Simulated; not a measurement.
**CH4BCl2N: one molecule under many settings**

How do the results and run time of CH4BCl2N respond when the settings are drawn wide?

Method: the settings change from run to run; program: unnamed code, Gaussian basis.

### 1 The geometry

The geometry comes from an earlier relaxation with PBE0-D4 in a triple-zeta def2 set; it is a stationary point, not always the lowest conformer.

SMILES `CNB(Cl)Cl`, 9 atoms, charge 0, spin multiplicity 1.

Atoms are counted from 1 here; the program's logs count them from 0.

Bond lengths: C1–N2 1.445 Å, C1–H6 1.093 Å, C1–H7 1.088 Å, C1–H8 1.093 Å, N2–B3 1.383 Å, N2–H9 1.008 Å, B3–Cl4 1.762 Å, B3–Cl5 1.766 Å. Angles: N2–C1–H6 111.1°, N2–C1–H7 109.5°, N2–C1–H8 111.0°, H6–C1–H7 108.4°, H6–C1–H8 108.4°, H7–C1–H8 108.4°, C1–N2–B3 128.3°, C1–N2–H9 114.9°, B3–N2–H9 116.7°, N2–B3–Cl4 121.9°, N2–B3–Cl5 119.3°, Cl4–B3–Cl5 118.8°.

As a file:

```mol
CH4BCl2N
  3D, bonds by distance, orders not assigned

  9  8  0  0  0  0  0  0  0  0999 V2000
   -1.0035   -0.5847    0.3142 C   0  0
    0.1482    0.2825    0.4058 N   0  0
    1.1141    0.5301   -0.5528 B   0  0
    1.0715   -0.2381   -2.1384 Cl  0  0
    2.4317    1.6476   -0.1845 Cl  0  0
   -1.9325   -0.0189    0.4259 H   0  0
   -1.0139   -1.0719   -0.6589 H   0  0
   -0.9746   -1.3582    1.0863 H   0  0
    0.2476    0.7653    1.2851 H   0  0
  1  2  8  0
  2  3  8  0
  3  4  8  0
  3  5  8  0
  1  6  8  0
  1  7  8  0
  1  8  8  0
  2  9  8  0
M  END
```

### 2 PBEsol/def2-SVP

Options: density fitting with def2-universal-jkfit, a grid of angular degree 47, D4 dispersion.

in.yaml

```yaml
crystal:
  periodic: [false, false, false]
  atoms:
    - {symbol: C, position_ang: [-1.003497, -0.584702, 0.314239]}
    - {symbol: N, position_ang: [0.148161, 0.282485, 0.405806]}
    - {symbol: B, position_ang: [1.114134, 0.530105, -0.552779]}
    - {symbol: Cl, position_ang: [1.071475, -0.238111, -2.138370]}
    - {symbol: Cl, position_ang: [2.431651, 1.647592, -0.184547]}
    - {symbol: H, position_ang: [-1.932462, -0.018859, 0.425939]}
    - {symbol: H, position_ang: [-1.013924, -1.071906, -0.658917]}
    - {symbol: H, position_ang: [-0.974648, -1.358229, 1.086320]}
    - {symbol: H, position_ang: [0.247610, 0.765327, 1.285107]}
basis:
  gaussian: {orbitals: def2-SVP, fitting: {mean_field: def2-universal-jkfit}, final_grid: {core_spheres: 20, valence_spheres: 16, degree: 47}}
hamiltonian: {xc: {name: PBEsol}, dispersion: d4}
output: {forces: true}
```

The run is started by

```
$ dft run in.yaml --threads 4 --pin off --events-out ev --progress --plain --max-ram 10444MiB
```

What it wrote, cut to the lines that bear on the results:

```text
Functional definition: PBEsol
  name "PBEsol"
  cite "Perdew et al., Phys. Rev. Lett. 100, 136406 (2008) doi:10.1103/PhysRevLett.100.136406"
  cite "Perdew, Burke & Ernzerhof, Phys. Rev. Lett. 77, 3865 (1996) doi:10.1103/PhysRevLett.77.3865"
  parent pbesol
[...]
555 factors; integrals over basis functions are off by at most 2.4e-1 eV
[...]
mean field -28241.51948192 eV, -1037.8566981711 hartree, gradient 1.4e-5 eV, S^2 0.000000; 0 other end points of the search recorded, 0 dependent functions left out
[...]
reference -28241.51951110 eV, -1037.8566992434 hartree; 28, 28 occupied and 70, 70 virtual orbitals, 555 factors
Total energy: -28241.59139494 eV, -1037.8593409259 hartree
Atom 0 at    -1.003497    -0.584702     0.314239 Å, force     0.553836     0.449007     0.114689 eV/Å
Atom 1 at     0.148161     0.282485     0.405806 Å, force    -0.445424    -0.464680    -0.308454 eV/Å
Atom 2 at     1.114134     0.530105    -0.552779 Å, force     0.330423     0.119856    -0.252915 eV/Å
Atom 3 at     1.071475    -0.238111    -2.138370 Å, force    -0.059097    -0.122706    -0.168186 eV/Å
Atom 4 at     2.431651     1.647592    -0.184547 Å, force     0.140465     0.124621     0.051637 eV/Å
Atom 5 at    -1.932462    -0.018859     0.425939 Å, force    -0.590300     0.289794     0.066712 eV/Å
Atom 6 at    -1.013924    -1.071906    -0.658917 Å, force     0.007285    -0.300151    -0.627942 eV/Å
Atom 7 at    -0.974648    -1.358229     1.086320 Å, force    -0.035928    -0.484692     0.446933 eV/Å
Atom 8 at     0.247610     0.765327     1.285107 Å, force     0.098741     0.388951     0.677526 eV/Å
Dipole moment:    -0.450825    -0.126929     0.420801 e Å
```

Wall time 1.1 s (4 threads of Arm Neoverse V2, shared host).

Largest force 0.787 eV/Å, dipole 3.02 D.

### 3 B3LYP/pcseg-2

Set apart from the defaults: a grid of angular degree 47, D3(BJ) dispersion.

in.yaml: that of step 2 with these lines changed.

```diff
@@ -13,4 +13,3 @@
 basis:
-  gaussian: {orbitals: def2-SVP, fitting: {mean_field: def2-universal-jkfit}, final_grid: {core_spheres: 20, valence_spheres: 16, degree: 47}}
-hamiltonian: {xc: {name: PBEsol}, dispersion: d4}
-output: {forces: true}
+  gaussian: {orbitals: pcseg-2, final_grid: {core_spheres: 20, valence_spheres: 16, degree: 47}}
+hamiltonian: {xc: {name: B3LYP}, dispersion: d3bj}
```

Launched as before.

What it wrote, cut to the lines that bear on the results:

```text
Functional definition: B3LYP
  name "B3LYP"
  cite "Stephens, Devlin, Chabalowski & Frisch, J. Phys. Chem. 98, 11623 (1994) doi:10.1021/j100096a001"
  cite "Becke, Phys. Rev. A 38, 3098 (1988) doi:10.1103/PhysRevA.38.3098"
  cite "Lee, Yang & Parr, Phys. Rev. B 37, 785 (1988) doi:10.1103/PhysRevB.37.785"
  cite "Vosko, Wilk & Nusair, Can. J. Phys. 58, 1200 (1980) doi:10.1139/p80-159"
[...]
1244 factors; their error is unknown
[...]
mean field -28320.97499790 eV, -1040.7766345264 hartree, gradient 7.8e-5 eV, S^2 0.000000; 0 other end points of the search recorded, 0 dependent functions left out
reference -28320.97527309 eV, -1040.7766446394 hartree; 28, 28 occupied and 186, 186 virtual orbitals, 1244 factors
Total energy: -28321.35658821 eV, -1040.7906577116 hartree
```

Run time: 3.2 s. Hardware: 4 threads of Arm Neoverse V2, shared host.

### 4 wB97M-V/def2-SVP

This run has unrestricted orbitals.

in.yaml: that of step 3 with these lines changed.

```diff
@@ -13,3 +13,5 @@
 basis:
-  gaussian: {orbitals: pcseg-2, final_grid: {core_spheres: 20, valence_spheres: 16, degree: 47}}
-hamiltonian: {xc: {name: B3LYP}, dispersion: d3bj}
+  gaussian: {orbitals: def2-SVP}
+magnetization: {spin_polarized: true, initial_magnetization: 0}
+hamiltonian: {xc: {name: wB97M-V}}
+output: {forces: true}
```

Launched as before.

What it wrote, cut to the lines that bear on the results:

```text
Functional definition: wB97M-V
  name "wB97M-V"
  cite "Mardirossian & Head-Gordon, J. Chem. Phys. 144, 214110 (2016) doi:10.1063/1.4952647"
  cite "Becke, J. Chem. Phys. 107, 8554 (1997) doi:10.1063/1.475007"
  cite "Vydrov & Van Voorhis, J. Chem. Phys. 133, 244103 (2010) doi:10.1063/1.3521275"
  # Of w^i u^j: cxij and so on, Table III.
[...]
  gx(w, u) = 1 - cx + cx01*u + cx10*w
  gss(w, u) = css00 + css04*u^4 + css10*w + css20*w^2 + css43*w^4*u^3
  gos(w, u) = cos00 + cos10*w + (cos20 + cos21*u)*w^2 + (cos60 + cos61*u)*w^6
[...]
      + integral(e_c_pw_mod_opposite_spin*gos(b97_w_opposite, b97_u_opposite)) + vv10(b, c)
957 factors; integrals over basis functions are off by at most 1.6e-3 eV
248 factors; integrals over basis functions are off by at most 8.0e-6 eV
[...]
Total energy: -28304.68127013 eV, -1040.1778510753 hartree
Atom 0 at    -1.003497    -0.584702     0.314239 Å, force     0.106365     0.094090     0.037673 eV/Å
Atom 1 at     0.148161     0.282485     0.405806 Å, force    -0.079443    -0.093243    -0.075684 eV/Å
Atom 2 at     1.114134     0.530105    -0.552779 Å, force     0.085212     0.053921    -0.016474 eV/Å
Atom 3 at     1.071475    -0.238111    -2.138370 Å, force    -0.027966    -0.121699    -0.215365 eV/Å
Atom 4 at     2.431651     1.647592    -0.184547 Å, force     0.166364     0.141163     0.047202 eV/Å
Atom 5 at    -1.932462    -0.018859     0.425939 Å, force    -0.243263     0.095592     0.023786 eV/Å
Atom 6 at    -1.013924    -1.071906    -0.658917 Å, force    -0.018924    -0.128064    -0.236528 eV/Å
Atom 7 at    -0.974648    -1.358229     1.086320 Å, force    -0.031971    -0.199222     0.167675 eV/Å
Atom 8 at     0.247610     0.765327     1.285107 Å, force     0.043626     0.157463     0.267717 eV/Å
Dipole moment:    -0.444549    -0.126682     0.411912 e Å
```

Wall time 6.5 s (4 threads of Arm Neoverse V2, shared host).

Largest force 0.314 eV/Å, dipole 2.97 D, ⟨S²⟩ 0.000.

### 5 PBE-QIDH/x2c-TZVPPall

Set apart from the defaults: multiplicity 3.

in.yaml: that of step 4 with these lines changed.

```diff
@@ -13,5 +13,5 @@
 basis:
-  gaussian: {orbitals: def2-SVP}
-magnetization: {spin_polarized: true, initial_magnetization: 0}
-hamiltonian: {xc: {name: wB97M-V}}
+  gaussian: {orbitals: x2c-TZVPPall}
+magnetization: {spin_polarized: true, initial_magnetization: 2}
+hamiltonian: {xc: {name: PBE-QIDH}}
 output: {forces: true}
```

Launched as before.

What it wrote, cut to the lines that bear on the results:

```text
Functional definition: PBE-QIDH
  name "PBE-QIDH"
  cite "Brémond, Sancho-García, Pérez-Jiménez & Adamo, J. Chem. Phys. 141, 031101 (2014) doi:10.1063/1.4890314"
  cite "Perdew, Burke & Ernzerhof, Phys. Rev. Lett. 77, 3865 (1996) doi:10.1103/PhysRevLett.77.3865"
[...]
1397 factors; integrals over basis functions are off by at most 9.4e-4 eV
[...]
mean field -28365.99676990 eV, -1042.4311541307 hartree, gradient 7.6e-6 eV, S^2 2.018020; 1 other end points of the search recorded, 0 dependent functions left out
13 core orbitals not correlated: weight in the atoms' cores, before any rotation towards them, 1.000 or more for the frozen orbitals, at most 0.000 for the correlated occupied ones
reference -28365.99678257 eV, -1042.4311545961 hartree; 16, 14 occupied and 204, 206 virtual orbitals, 1397 factors
second order -25.37386527 eV of doubles, -0.00000000 eV of singles
[...]
Total energy: -28374.45473765 eV, -1042.7419787126 hartree
Relativity: scalar
Atom 0 at    -1.003497    -0.584702     0.314239 Å, force     0.561922     0.098961    -0.535606 eV/Å
Atom 1 at     0.148161     0.282485     0.405806 Å, force    -5.683545    -1.792985     4.925538 eV/Å
Atom 2 at     1.114134     0.530105    -0.552779 Å, force     5.124078     1.242151    -5.255585 eV/Å
Atom 3 at     1.071475    -0.238111    -2.138370 Å, force    -0.369115    -0.363870    -0.212850 eV/Å
Atom 4 at     2.431651     1.647592    -0.184547 Å, force    -0.035867     0.212677     0.511517 eV/Å
Atom 5 at    -1.932462    -0.018859     0.425939 Å, force     0.189145     0.122744     0.170631 eV/Å
Atom 6 at    -1.013924    -1.071906    -0.658917 Å, force     0.154075     0.195449     0.145351 eV/Å
Atom 7 at    -0.974648    -1.358229     1.086320 Å, force     0.098277     0.247429     0.117247 eV/Å
Atom 8 at     0.247610     0.765327     1.285107 Å, force    -0.038971     0.037444     0.133756 eV/Å
Dipole moment:    -1.104703    -0.352167     0.946288 e Å
```

Run time: 24 s. Hardware: 4 threads of Arm Neoverse V2, shared host; peak memory 1.2 GiB.

Largest force 7.732 eV/Å, dipole 7.19 D, ⟨S²⟩ 2.018.

### 6 HF/aug-cc-pVTZ

in.yaml: that of step 5 with these lines changed.

```diff
@@ -13,5 +13,4 @@
 basis:
-  gaussian: {orbitals: x2c-TZVPPall}
-magnetization: {spin_polarized: true, initial_magnetization: 2}
-hamiltonian: {xc: {name: PBE-QIDH}}
+  gaussian: {orbitals: aug-cc-pVTZ}
+hamiltonian: {xc: {name: HF}}
 output: {forces: true}
```

The command is unchanged.

What it wrote, cut to the lines that bear on the results:

```text
Functional definition: HF
  name "HF"
  cite "Fock, Z. Phys. 61, 126 (1930) doi:10.1007/BF01340294"
  parent pbe
[...]
1899 factors; their error is unknown
[...]
mean field -28260.34259335 eV, -1038.5484347574 hartree, gradient 1.6e-5 eV, S^2 0.000000; 0 other end points of the search recorded, 0 dependent functions left out
[...]
reference -28260.34259335 eV, -1038.5484347574 hartree; 28, 28 occupied and 302, 302 virtual orbitals, 1899 factors
Total energy: -28260.34259335 eV, -1038.5484347574 hartree
Atom 0 at    -1.003497    -0.584702     0.314239 Å, force    -0.372519    -0.306043    -0.084597 eV/Å
Atom 1 at     0.148161     0.282485     0.405806 Å, force     0.304048     0.428881     0.449621 eV/Å
Atom 2 at     1.114134     0.530105    -0.552779 Å, force    -0.417822    -0.104210     0.419825 eV/Å
Atom 3 at     1.071475    -0.238111    -2.138370 Å, force     0.067484    -0.106835    -0.332415 eV/Å
Atom 4 at     2.431651     1.647592    -0.184547 Å, force     0.255422     0.203384     0.043519 eV/Å
Atom 5 at    -1.932462    -0.018859     0.425939 Å, force     0.306158    -0.176492    -0.027321 eV/Å
Atom 6 at    -1.013924    -1.071906    -0.658917 Å, force    -0.058428     0.150746     0.392629 eV/Å
Atom 7 at    -0.974648    -1.358229     1.086320 Å, force    -0.003025     0.257729    -0.242679 eV/Å
Atom 8 at     0.247610     0.765327     1.285107 Å, force    -0.081317    -0.347159    -0.618582 eV/Å
Dipole moment:    -0.457468    -0.140200     0.403064 e Å
```

Run time: 6 s. Hardware: 4 threads of Arm Neoverse V2, shared host; peak memory 1.4 GiB.

Largest force 0.714 eV/Å, dipole 3.00 D.

[end of part 1 of 2]
